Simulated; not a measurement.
# Sc: one candidate of a structure search, part 2 of 2

Where does this trial cell of Sc go when cell and atoms are let free?

DFT PBE, scalar-relativistic, plane waves, PAW.

## 4. Final relaxation

File input.yaml:

```yaml
crystal:
  lattice:
    - [6.13323768, 0.0, 0.0]
    - [0.0, 6.13323768, 0.0]
    - [0.0, 0.0, 5.31125666]
  atoms:
    - { symbol: Sc, position: [0.44013903, 0.74627578, 0.0] }
    - { symbol: Sc, position: [0.55986097, 0.25372422, 0.0] }
    - { symbol: Sc, position: [0.74627578, 0.55986097, 0.5] }
    - { symbol: Sc, position: [0.25372422, 0.44013903, 0.5] }
    - { symbol: Sc, position: [0.94013903, 0.75372422, 0.0] }
    - { symbol: Sc, position: [0.05986097, 0.24627578, 0.0] }
    - { symbol: Sc, position: [0.75372422, 0.05986097, 0.5] }
    - { symbol: Sc, position: [0.24627578, 0.94013903, 0.5] }
basis:
  ecutwfc: 420
kpoints:
  mp_grid: { grid: [6, 6, 8] }
hamiltonian:
  xc: pbe
scf:
  occupations: { method: gaussian, width: 0.1 }
output:
  forces: true
  stress: true
  eigenvalues: true
relax:
  adjacent_minimum: "off"
  f_tol: 0.01
  max_steps: 80
  cell: { stress_tol: 0.05 }
```

On the command line:

```sh
> dft run input.yaml --threads 1 --pin off --max-ram 2560MiB --backend cpu --events-out ev --progress --plain --runs-dir out
```

What it wrote:

```text
Warning: RAYON_NUM_THREADS=1 ignored (pool sized by the plan → 1); use --threads N
Engine: dft, aarch64-unknown-linux-gnu
Pseudopotentials: kind: paw
Pseudopotential: Sc, paw, valence charge 11, recommended cutoff 420 eV (normal), Sc.paw
Functional definition: PBE
  parameter kappa = 0.804
  parameter beta = 0.06672455060314922
  exchange = pbe_x(kappa = kappa, mu = beta*pi^2/3)
  correlation = pbe_c(beta = beta)
Crystal: 8 atoms, lattice volume = 199.791 Å³
Basis set: ecut = 420 eV, 3861 PW (Γ), exchange–correlation on 90×90×72 points (8 copies of the dense FFT grid, shifted against one another)
Bands: 53, of which v1, the nominal top of the filled ones, is band 44 counted from 1 (43 counted from 0)
Symmetry: 16 space group operations
Space group: P42/mbc (ITA 135), of the structure as read, at distance tolerance 5.8e-5 Å
k-points: 50 of 288
Non-local potential: Sc, projectors of the file, l = 0: 3, l = 1: 2, l = 2: 3, l = 3: 1
PAW form: soft (Blöchl's): semilocal exchange-correlation on the pseudo side does not see the compensation charge
PAW one-centre angular grid: Sc, 590 points (default); XC on 64 Gauss nodes
Initial density: superposition of atomic densities (neutral atoms: chi_scale 0, normalization atom), corrected by the library's trained network
Initial wavefunctions: pseudopotential atomic-orbital guess
Functional: x = pbe(κ = 0.804, μ = 0.2195149727645171), c = pbe(β = 0.06672455060314922)
SCF iter   1: F=—  HF=-17085.351486 eV  |F-HF|=—  |Δ(HF+E_count)|=         —  Δρ=2.79e-3  dr2=1.68e-2  ethr=1.77e-3  ⟨swp⟩=6.7  Hψ=11068  notcnv=0
preconditioner: auto → Kerker (q_TF=auto, 2.380 Å⁻¹)  [metal: Δε(μ)=0.004 eV  Ē_g=1.861 eV  σ=0.100 eV  W_gap=0.02  n_scr=48 (ndim 8)  ℏωp=12.9 eV  f_vac=0.000  D(μ)=19.01/eV (n_scr^D=238)]
SCF iter   2: F=—  HF=-17085.349669 eV  |F-HF|=—  |Δ(HF+E_count)|=   1.82e-3  Δρ=1.59e-3  dr2=5.98e-3  ethr=1.91e-5  ⟨swp⟩=1.9  Hψ=3326  notcnv=0
SCF iter   3: F=—  HF=-17085.348878 eV  |F-HF|=—  |Δ(HF+E_count)|=   7.91e-4  Δρ=2.65e-4  dr2=1.32e-4  ethr=6.80e-6  ⟨swp⟩=2.0  Hψ=3161  notcnv=0
SCF iter   4: F=—  HF=-17085.348882 eV  |F-HF|=—  |Δ(HF+E_count)|=   4.01e-6  Δρ=7.32e-5  dr2=1.11e-5  ethr=1.50e-7  ⟨swp⟩=2.7  Hψ=5010  notcnv=0
SCF iter   5: F=—  HF=-17085.348806 eV  |F-HF|=—  |Δ(HF+E_count)|=   7.54e-5  Δρ=1.95e-5  dr2=6.61e-7  ethr=1.27e-8  ⟨swp⟩=3.0  Hψ=4646  notcnv=0
SCF iter   6: F=-17085.348806 eV  HF=-17085.348806 eV  |F-HF|=4.15e-10  |Δ(HF+E_count)|=   1.55e-7  Δρ=3.80e-6  dr2=2.43e-8  ethr=1.14e-10  ⟨swp⟩=7.2  Hψ=8933  notcnv=0
SCF 1 converged in 6 iterations: F = -17085.348806 eV  dr2 = 2.43e-8
relax step   1: F+E_penalty+E_count = -17085.34880629 eV  Δ(F+E_penalty+E_count) = +0.000e0 eV  max|allowed force component| = 7.863e-2 eV/Å  Δτ_max = 0.0000 Å  P = -0.437 GPa  Ω = 199.791 Å³  (6 SCF iters, dr2 threshold 1.00e-7 eV, accepted)
Crystal: 8 atoms, lattice volume = 197.335 Å³
Initial density: handed on by an earlier stage of this run
Initial wavefunctions: those handed on with the density
iter 1 solved again at ethr=2.90e-5 eV; its pass at ethr=3.10e-3 eV (dr2=2.55e-2 eV) is discarded
SCF iter   1: F=—  HF=-17085.443259 eV  |F-HF|=—  |Δ(HF+E_count)|=         —  Δρ=2.73e-3  dr2=2.56e-2  ethr=2.90e-5  ⟨swp⟩=1.7  Hψ=12681  notcnv=0
preconditioner: auto → Kerker (q_TF=auto, 2.385 Å⁻¹)  [metal: Δε(μ)=0.008 eV  Ē_g=1.864 eV  σ=0.100 eV  W_gap=0.05  n_scr=46 (ndim 8)  ℏωp=12.9 eV  f_vac=0.000  D(μ)=19.56/eV (n_scr^D=246)]
SCF iter   2: F=—  HF=-17085.440180 eV  |F-HF|=—  |Δ(HF+E_count)|=   3.08e-3  Δρ=1.59e-3  dr2=9.28e-3  ethr=2.90e-5  ⟨swp⟩=1.0  Hψ=2650  notcnv=0
SCF iter   3: F=—  HF=-17085.438750 eV  |F-HF|=—  |Δ(HF+E_count)|=   1.43e-3  Δρ=2.01e-4  dr2=8.04e-5  ethr=1.05e-5  ⟨swp⟩=2.0  Hψ=3267  notcnv=0
SCF iter   4: F=—  HF=-17085.438547 eV  |F-HF|=—  |Δ(HF+E_count)|=   2.03e-4  Δρ=8.05e-5  dr2=1.30e-5  ethr=9.13e-8  ⟨swp⟩=1.8  Hψ=2721  notcnv=0
iter 5 did not close the SCF: its close was put off for the readings that it lacked (scf_convergence_deferred on its scf_iter line)
SCF iter   5: F=-17085.438549 eV  HF=-17085.438549 eV  |F-HF|=8.21e-9  |Δ(HF+E_count)|=   1.54e-6  Δρ=7.97e-6  dr2=1.39e-7  ethr=1.48e-8  ⟨swp⟩=1.9  Hψ=3929  notcnv=0
SCF iter   6: F=-17085.438549 eV  HF=-17085.438549 eV  |F-HF|=1.42e-10  |Δ(HF+E_count)|=   2.13e-8  Δρ=1.70e-6  dr2=4.28e-9  ethr=1.58e-10  ⟨swp⟩=2.5  Hψ=8442  notcnv=0
SCF 2 converged in 6 iterations: F = -17085.438549 eV  dr2 = 4.28e-9
relax step   2: F+E_penalty+E_count = -17085.43854877 eV  Δ(F+E_penalty+E_count) = -8.974e-2 eV  max|allowed force component| = 1.481e-1 eV/Å  Δτ_max = 0.0431 Å  P = +0.193 GPa  Ω = 197.335 Å³  energy of the carried Pulay correction = +3.614e-4 eV  (6 SCF iters, dr2 threshold 8.00e-7 eV, accepted)
Crystal: 8 atoms, lattice volume = 198.354 Å³
Basis set: ecut = 420 eV, 3877 PW (Γ), exchange–correlation on 90×90×72 points (8 copies of the dense FFT grid, shifted against one another)
iter 1 solved again at ethr=3.54e-5 eV; its pass at ethr=3.10e-3 eV (dr2=3.11e-2 eV) is discarded
SCF iter   1: F=—  HF=-17085.653442 eV  |F-HF|=—  |Δ(HF+E_count)|=         —  Δρ=4.17e-3  dr2=3.11e-2  ethr=3.54e-5  ⟨swp⟩=1.7  Hψ=13588  notcnv=0
preconditioner: auto → Kerker (q_TF=auto, 2.383 Å⁻¹)  [metal: Δε(μ)=0.001 eV  Ē_g=1.883 eV  σ=0.100 eV  W_gap=0.01  n_scr=46 (ndim 8)  ℏωp=12.9 eV  f_vac=0.000  D(μ)=18.04/eV (n_scr^D=230)]
SCF iter   2: F=—  HF=-17085.652471 eV  |F-HF|=—  |Δ(HF+E_count)|=   9.71e-4  Δρ=2.53e-3  dr2=1.23e-2  ethr=3.54e-5  ⟨swp⟩=1.0  Hψ=2650  notcnv=0
SCF iter   3: F=—  HF=-17085.652678 eV  |F-HF|=—  |Δ(HF+E_count)|=   2.07e-4  Δρ=4.02e-4  dr2=3.51e-4  ethr=1.40e-5  ⟨swp⟩=2.8  Hψ=4450  notcnv=0
SCF iter   4: F=—  HF=-17085.652526 eV  |F-HF|=—  |Δ(HF+E_count)|=   1.53e-4  Δρ=1.05e-4  dr2=1.66e-5  ethr=3.99e-7  ⟨swp⟩=2.1  Hψ=4481  notcnv=0
iter 5 did not close the SCF: its close was put off for the readings that it lacked (scf_convergence_deferred on its scf_iter line)
SCF iter   5: F=-17085.652528 eV  HF=-17085.652528 eV  |F-HF|=9.53e-8  |Δ(HF+E_count)|=   1.97e-6  Δρ=1.06e-5  dr2=1.05e-7  ethr=1.88e-8  ⟨swp⟩=2.4  Hψ=4310  notcnv=0
SCF iter   6: F=-17085.652528 eV  HF=-17085.652528 eV  |F-HF|=4.69e-9  |Δ(HF+E_count)|=   1.08e-7  Δρ=2.40e-6  dr2=6.23e-9  ethr=1.20e-10  ⟨swp⟩=2.7  Hψ=8775  notcnv=0
the search or the solves at the SCF's close seem to have found levels that the self-consistency loop had missed (the run counts 1). By its estimate they hold under 1e-12 electrons; where the run keeps them, the occupations were computed again with them
SCF 3 converged in 6 iterations: F = -17085.652528 eV  dr2 = 6.23e-9
relax step   3: F+E_penalty+E_count = -17085.65252780 eV  Δ(F+E_penalty+E_count) = -2.140e-1 eV  max|allowed force component| = 2.149e-1 eV/Å  Δτ_max = 0.1003 Å  P = -0.181 GPa  Ω = 198.354 Å³  energy of the carried Pulay correction = +2.105e-4 eV  (6 SCF iters, dr2 threshold 8.00e-7 eV, accepted)
[... 11 lines left out ...]
relax step   4: F+E_penalty+E_count = -17086.06348442 eV  Δ(F+E_penalty+E_count) = -4.110e-1 eV  max|allowed force component| = 5.467e-2 eV/Å  Δτ_max = 0.1951 Å  P = -0.266 GPa  Ω = 198.210 Å³  energy of the carried Pulay correction = +2.318e-4 eV  (6 SCF iters, dr2 threshold 8.00e-7 eV, accepted)
[... 13 lines left out ...]
relax step   5: F+E_penalty+E_count = -17086.12421778 eV  Δ(F+E_penalty+E_count) = -6.073e-2 eV  max|allowed force component| = 2.457e-3 eV/Å  Δτ_max = 0.0332 Å  P = +0.107 GPa  Ω = 196.842 Å³  energy of the carried Pulay correction = +4.348e-4 eV  (6 SCF iters, dr2 threshold 8.00e-7 eV, accepted)
[... 13 lines left out ...]
relax step   6: F+E_penalty+E_count = -17086.12520466 eV  Δ(F+E_penalty+E_count) = -9.869e-4 eV  max|allowed force component| = 1.102e-4 eV/Å  Δτ_max = 0.0010 Å  P = -0.030 GPa  Ω = 197.374 Å³  energy of the carried Pulay correction = +3.556e-4 eV  (6 SCF iters, dr2 threshold 1.88e-7 eV, accepted)
Basis set: ecut = 420 eV, 3891 PW (Γ), exchange–correlation on 90×90×64 points (8 copies of the dense FFT grid, shifted against one another)
Initial wavefunctions: pseudopotential atomic-orbital guess (no wavefunctions were taken with the density)
iter 1 solved again at ethr=3.47e-7 eV; its pass at ethr=3.10e-3 eV (dr2=3.06e-4 eV) is discarded
SCF iter   1: F=—  HF=-17086.125570 eV  |F-HF|=—  |Δ(HF+E_count)|=         —  Δρ=1.22e-4  dr2=3.35e-6  ethr=3.47e-7  ⟨swp⟩=4.6  Hψ=17512  notcnv=1
SCF iter   2: F=—  HF=-17086.125395 eV  |F-HF|=—  |Δ(HF+E_count)|=   1.75e-4  Δρ=6.31e-5  dr2=8.61e-7  ethr=3.80e-9  ⟨swp⟩=2.4  Hψ=4090  notcnv=0
SCF iter   3: F=—  HF=-17086.125398 eV  |F-HF|=—  |Δ(HF+E_count)|=   2.52e-6  Δρ=3.93e-6  dr2=7.68e-9  ethr=9.79e-10  ⟨swp⟩=2.3  Hψ=4911  notcnv=0
SCF iter   4: F=—  HF=-17086.125398 eV  |F-HF|=—  |Δ(HF+E_count)|=   7.86e-9  Δρ=2.61e-7  dr2=9.75e-11  ethr=8.73e-12  ⟨swp⟩=3.1  Hψ=5322  notcnv=0
iter 5 did not close the SCF: its close was put off for the readings that it lacked (scf_convergence_deferred on its scf_iter line)
SCF iter   5: F=-17086.125398 eV  HF=-17086.125398 eV  |F-HF|=7.28e-12  |Δ(HF+E_count)|=  1.09e-11  Δρ=6.87e-8  dr2=1.02e-11  ethr=1.00e-12  ⟨swp⟩=1.0  Hψ=2652  notcnv=0
iter 6 did not close the SCF: its close was put off for the readings that it lacked (scf_convergence_deferred on its scf_iter line)
SCF iter   6: F=-17086.125398 eV  HF=-17086.125398 eV  |F-HF|=3.64e-12  |Δ(HF+E_count)|=  7.28e-12  Δρ=1.26e-8  dr2=2.33e-13  ethr=1.00e-12  ⟨swp⟩=1.0  Hψ=2650  notcnv=0
iter 7 did not close the SCF: its close was put off for the readings that it lacked (scf_convergence_deferred on its scf_iter line)
SCF iter   7: F=-17086.125398 eV  HF=-17086.125398 eV  |F-HF|=0.00e0  |Δ(HF+E_count)|=  7.28e-12  Δρ=2.37e-9  dr2=8.17e-15  ethr=1.00e-12  ⟨swp⟩=1.0  Hψ=2650  notcnv=0
iter 8 did not close the SCF: its close was put off for the readings that it lacked (scf_convergence_deferred on its scf_iter line)
SCF iter   8: F=-17086.125398 eV  HF=-17086.125398 eV  |F-HF|=1.09e-11  |Δ(HF+E_count)|=    0.00e0  Δρ=5.72e-10  dr2=4.79e-16  ethr=1.00e-12  ⟨swp⟩=1.0  Hψ=2650  notcnv=0
SCF iter   9: F=-17086.125398 eV  HF=-17086.125398 eV  |F-HF|=7.28e-12  |Δ(HF+E_count)|=  3.64e-12  Δρ=1.80e-10  dr2=4.06e-17  ethr=1.00e-12  ⟨swp⟩=3.6  Hψ=5815  notcnv=0
SCF 7 converged in 9 iterations: F = -17086.125398 eV  dr2 = 4.06e-17
relax step   7: F+E_penalty+E_count = -17086.12539774 eV  Δ(F+E_penalty+E_count) = -1.931e-4 eV  max|allowed force component| = 1.104e-4 eV/Å  Δτ_max = 0.0000 Å  P = -0.041 GPa  Ω = 197.374 Å³  stress off target by 4.67e-2 GPa  SCF on the basis re-selected at this cell (its energy is not comparable with the rows above)  (9 SCF iters)
basis re-selected at this cell: Δ(F+E_penalty+E_count) = -1.931e-4 eV, ΔP = -0.011 GPa vs the last step (what re-selecting the basis moved, of the pressure what is left beyond the Pulay correction that the steps carried, after the strain that the cell walked since its last selection, with what the two solves' SCF thresholds leave and, on support functions, any second-order correction that the steps lacked; it is no measure of the basis error at this ecutwfc). The dense FFT grid was sized anew with the basis: this SCF ran on 45×45×32 points, the steps before it on 45×45×36, so part of this shift can come from that change (see relax.cell in the input reference). This SCF's stress stands 4.67e-2 GPa from its target on what of the cell is left free (relax.cell.stress_tol is 5.00e-2 GPa) and its largest allowed force component is 1.10e-4 eV/Å (relax.f_tol is 1.00e-2 eV/Å): within both
SCF converged after 9 iterations
Free energy (F): -17086.125398 eV
Harris-Foulkes:  -17086.125398 eV  (|F-HF|=7.28e-12)
Internal energy: -17086.045317 eV  (E = F + TS)
E sigma→0 (E₀):  -17086.085357 eV
Entropy (-TS):   -0.080081 eV (-10.010 meV/atom)
Fermi energy:    9.302791 eV
--- Per-component energies (eV) ---
  E_band       = -1348.167038
  E_kinetic    = 2082.884778
  E_local      = -6750.624370  (includes V_loc(G=0)·N_el)
  E_nonlocal   = 667.032224
  E_hartree    = 2305.622963
  E_xc         = -832.098085
  E_vxc        = -1029.781706  (∫ρ·V_xc dr)
  E_paw        = -7644.215098  (= ΣΔE_a)
  E_vpaw       = -928.923975  (= ΣTr[D̂ρ^β])
  E_aug_tail   = 0.000086  (compensation charges beyond the density's cutoff)
  E_ewald      = -6914.647814
  E_smearing   = -0.080081  (= −TS)
  E_closure    = 0.000000  (closes the sum)
  Σ components = -17086.125398   (vs F -17086.125398, Δ=0.00e0)
--- Forces (eV/Å), atoms counted from 1 ---
  atom   1  Sc    -0.00011040    -0.00004360     0.00000000
  atom   2  Sc     0.00011040     0.00004360     0.00000000
  atom   3  Sc    -0.00004360     0.00011040     0.00000000
  atom   4  Sc     0.00004360    -0.00011040     0.00000000
  atom   5  Sc    -0.00011040     0.00004360     0.00000000
  atom   6  Sc     0.00011040    -0.00004360     0.00000000
  atom   7  Sc     0.00004360     0.00011040     0.00000000
  atom   8  Sc    -0.00004360    -0.00011040     0.00000000
  max |Σ_I F_I| component: 6.78e-21 eV/Å
--- Stress (GPa, compression-positive) ---
       -0.038419       0.000000       0.000000
        0.000000      -0.038419       0.000000
        0.000000       0.000000      -0.046743
  P = ⅓ Tr σ = -0.0412 GPa (-0.412 kbar)
--- Band table (eV; the first three rows and the last of 50) ---
  k-point 0: bands = ["-40.1336", "-40.0749", "-40.0749", "-40.0749", "-40.0749", "-40.0557", "-40.0557", "-40.0554", "-18.9163", "-18.9142", "-18.9142", "-18.8273", "-18.8273", "-18.8273", "-18.8273", "-18.7116", "-18.7116", "-18.7116", "-18.7115", "-18.6885", "-18.6885", "-18.6868", "-18.6868", "-18.6855", "-18.6855", "-18.5988", "-18.5988", "-18.5988", "-18.5988", "-18.5484", "-18.5465", "-18.5465", "4.1231", "7.4787", "7.4787", "7.4787", "7.4787", "7.7900", "7.7900", "7.7914", "8.6837", "8.6856", "8.6856", "9.6449", "9.6449", "9.6449", "9.6450", "10.0265", "10.0265", "10.0265", "10.0265", "10.8827", "10.8827"]
  k-point 1: bands = ["-40.1306", "-40.0749", "-40.0749", "-40.0749", "-40.0749", "-40.0584", "-40.0557", "-40.0557", "-18.9056", "-18.9056", "-18.9033", "-18.8538", "-18.8538", "-18.8538", "-18.8538", "-18.6944", "-18.6944", "-18.6892", "-18.6892", "-18.6851", "-18.6851", "-18.6851", "-18.6851", "-18.6815", "-18.6815", "-18.5988", "-18.5988", "-18.5988", "-18.5988", "-18.5635", "-18.5518", "-18.5518", "4.2549", "7.4972", "7.4972", "7.4972", "7.4972", "7.7214", "7.8888", "7.8888", "8.7373", "8.7373", "8.7497", "9.5135", "9.5135", "9.5135", "9.5135", "10.2365", "10.2365", "10.2365", "10.2365", "10.7800", "10.9400"]
  k-point 2: bands = ["-40.1222", "-40.0748", "-40.0748", "-40.0748", "-40.0748", "-40.0669", "-40.0556", "-40.0556", "-18.8968", "-18.8968", "-18.8968", "-18.8968", "-18.8812", "-18.8812", "-18.8660", "-18.7195", "-18.7195", "-18.6910", "-18.6910", "-18.6664", "-18.6664", "-18.6422", "-18.6422", "-18.6422", "-18.6422", "-18.6060", "-18.5987", "-18.5987", "-18.5987", "-18.5987", "-18.5671", "-18.5671", "4.6399", "7.4209", "7.5297", "7.5297", "7.5297", "7.5297", "8.1564", "8.1564", "8.8927", "8.8927", "8.9431", "9.4251", "9.4251", "9.4251", "9.4251", "10.4696", "10.4696", "10.4807", "10.5353", "10.5353", "10.5353"]
  k-point 49: bands = ["-40.0749", "-40.0749", "-40.0749", "-40.0749", "-40.0749", "-40.0749", "-40.0749", "-40.0749", "-18.8291", "-18.8291", "-18.8291", "-18.8291", "-18.8291", "-18.8291", "-18.8291", "-18.8291", "-18.7094", "-18.7094", "-18.7094", "-18.7094", "-18.7094", "-18.7094", "-18.7094", "-18.7094", "-18.5993", "-18.5993", "-18.5993", "-18.5993", "-18.5993", "-18.5993", "-18.5993", "-18.5993", "7.4819", "7.4819", "7.4819", "7.4819", "7.4819", "7.4819", "7.4819", "7.4819", "9.6396", "9.6396", "9.6396", "9.6396", "9.6396", "9.6396", "9.6396", "9.6396", "10.0263", "10.0263", "10.0263", "10.0263", "10.0263"]
--- Relaxed structure (6 steps of the walk, 6 accepted, 1 SCFs on fresh bases) ---
  F+E_penalty+E_count = -17086.12539774 eV   max|allowed force component| = 1.104e-4 eV/Å   (the final SCF, on the basis selected at the relaxed cell)
  cell:  # Å, volume = 197.3741 Å³
    - [6.537931220998501, 5.0513949972470095e-34, 0.0]
    - [5.0513949972470095e-34, 6.537931220998501, 0.0]
    - [0.0, 0.0, 4.617526411578725]
  atoms:
    - { symbol: Sc, position: [0.5000079074697111, 0.7500010099175919, 0.0] }
    - { symbol: Sc, position: [0.4999920925302888, 0.24999899008240792, 0.0] }
    - { symbol: Sc, position: [0.7500010099175919, 0.4999920925302888, 0.49999999999999994] }
    - { symbol: Sc, position: [0.24999899008240792, 0.5000079074697111, 0.49999999999999994] }
    - { symbol: Sc, position: [1.0000079074697112, 0.7499989900824081, 0.0] }
    - { symbol: Sc, position: [-7.90746971116687e-6, 0.25000100991759205, 0.0] }
    - { symbol: Sc, position: [0.7499989900824081, -7.907469711175922e-6, 0.49999999999999994] }
    - { symbol: Sc, position: [0.25000100991759205, 1.0000079074697112, 0.49999999999999994] }
```

Wall time 3.5 min (1 thread of Arm Neoverse V2, shared host); peak memory 0.66 GiB.

The steps of the relaxation:

| step | E - E(step 1) (eV/cell) | largest force component (eV/Å) | pressure (GPa) | volume (Å³) |
| --- | --- | --- | --- | --- |
| 1 | 0.0000 | 0.0786 | -0.44 | 199.79 |
| 2 | -0.0897 | 0.1481 | 0.19 | 197.34 |
| 3 | -0.3037 | 0.2149 | -0.18 | 198.35 |
| 4 | -0.7147 | 0.0547 | -0.27 | 198.21 |
| 5 | -0.7754 | 0.0025 | 0.11 | 196.84 |
| 6 | -0.7764 | 0.0001 | -0.03 | 197.37 |
| 7 | -0.7766 | 0.0001 | -0.04 | 197.37 |

Step 1 is the start. Step 7 repeats the geometry before it on a plane-wave basis chosen anew for that cell, so its energy need not be comparable with the rows above.

|  | before | after | change |
| --- | --- | --- | --- |
| a (Å) | 6.133 | 6.538 | +6.6 % |
| b (Å) | 6.133 | 6.538 | +6.6 % |
| c (Å) | 5.311 | 4.618 | -13.1 % |
| volume (Å³/atom) | 24.97 | 24.67 | -1.2 % |
| shortest distance (Å) | 3.067 | 3.267 | +6.5 % |
| space group (0.01 Å) | P4_2/mbc | Fm-3m | changed |

## 5. Changed: preconditioner none

File input.yaml:

```yaml
crystal:
  lattice:
    - [6.537931221, 0.0, 0.0]
    - [0.0, 6.537931221, 0.0]
    - [0.0, 0.0, 4.6175264116]
  atoms:
    - { symbol: Sc, position: [0.5000079075, 0.7500010099, 0.0] }
    - { symbol: Sc, position: [0.4999920925, 0.2499989901, 0.0] }
    - { symbol: Sc, position: [0.7500010099, 0.4999920925, 0.5] }
    - { symbol: Sc, position: [0.2499989901, 0.5000079075, 0.5] }
    - { symbol: Sc, position: [1.0000079075, 0.7499989901, 0.0] }
    - { symbol: Sc, position: [-7.9075e-06, 0.2500010099, 0.0] }
    - { symbol: Sc, position: [0.7499989901, -7.9075e-06, 0.5] }
    - { symbol: Sc, position: [0.2500010099, 1.0000079075, 0.5] }
basis:
  ecutwfc: 420
kpoints:
  mp_grid: { grid: [6, 6, 8] }
hamiltonian:
  xc: pbe
scf:
  occupations: { method: gaussian, width: 0.1 }
  mixing: { preconditioner: none }
output:
  forces: true
  eigenvalues: true
  stress: true
```

On the command line:

```sh
> dft run input.yaml --threads 1 --pin off --max-ram 2560MiB --backend cpu --events-out ev --progress --plain --runs-dir out
```

What it wrote, cut to the lines that bear on the results:

```text
Warning: the atoms were moved onto the symmetric positions of the space group found under crystal.symmetry.tolerance 1.0e-5 (fractional; no operation is sought that the atoms, as they stand in a round, miss by more than twice it, and no atom is moved by as much as it), and the run uses [...]
Warning: RAYON_NUM_THREADS=1 ignored (pool sized by the plan → 1); use --threads N
[...]
Pseudopotentials: kind: paw
Pseudopotential: Sc, paw, valence charge 11, recommended cutoff 420 eV (normal), Sc.paw
Functional definition: PBE
[...]
Crystal: 8 atoms, lattice volume = 197.374 Å³
[...]
  atom   2  Sc     0.00000000    -0.00000000     0.00000000
  atom   3  Sc    -0.00000000    -0.00000000    -0.00000000
  atom   4  Sc    -0.00000000    -0.00000000    -0.00000000
  atom   5  Sc    -0.00000000    -0.00000000    -0.00000000
  atom   6  Sc    -0.00000000    -0.00000000    -0.00000000
  atom   7  Sc    -0.00000000     0.00000000    -0.00000000
  atom   8  Sc    -0.00000000     0.00000000    -0.00000000
[...]
--- Stress (GPa, compression-positive) ---
       -0.038546      -0.000000      -0.000000
       -0.000000      -0.038546      -0.000000
        0.000000       0.000000      -0.046856
  P = ⅓ Tr σ = -0.0413 GPa (-0.413 kbar)
--- Band table (eV; the first three rows and the last of 50) ---
[...]
```

Wall time 32 s (1 thread of Arm Neoverse V2, shared host); peak memory 0.62 GiB.

```tsv
run	ending	energy change	pressure (GPa)	gap (eV)	force (eV/Å)	cycles	time
step 4	converged	0	0.0	0.00	0.00	-	3.5 min
variant	converged	0.0 meV/atom	0.0	0.00	0.00	6	32 s
```

Same state: the changed mixing leaves the energy within 0.5 meV/atom.

## 6. Results

What follows sums up all 2 parts. Changes of volume or cell count from the first structure of part 1.

| quantity | value |
| --- | --- |
| symmetry at the end (tolerance 0.05 Å) | space group Fm-3m (No. 225) |
| conventional cell | a = 4.621 Å, b = 4.621 Å, c = 4.621 Å, α = 90.00°, β = 90.00°, γ = 90.00° |
| volume | 24.67 Å³/atom |
| energy over the standard state | +0.05 eV/atom |
| gap on the mesh | none (metal) |

In words: The symmetry goes from space group P4_2/mbc (No. 135) to space group Fm-3m (No. 225) (read at 0.05 Å; 0.001 Å gives I4/mmm (No. 139)), and the volume per atom shrinks by 1.2 % from the first guess. It lies above the element's standard state, so it is metastable at best. No finished test with a distortion of lower symmetry is shown, so the end may be a saddle point. Other magnetic orders were not searched.
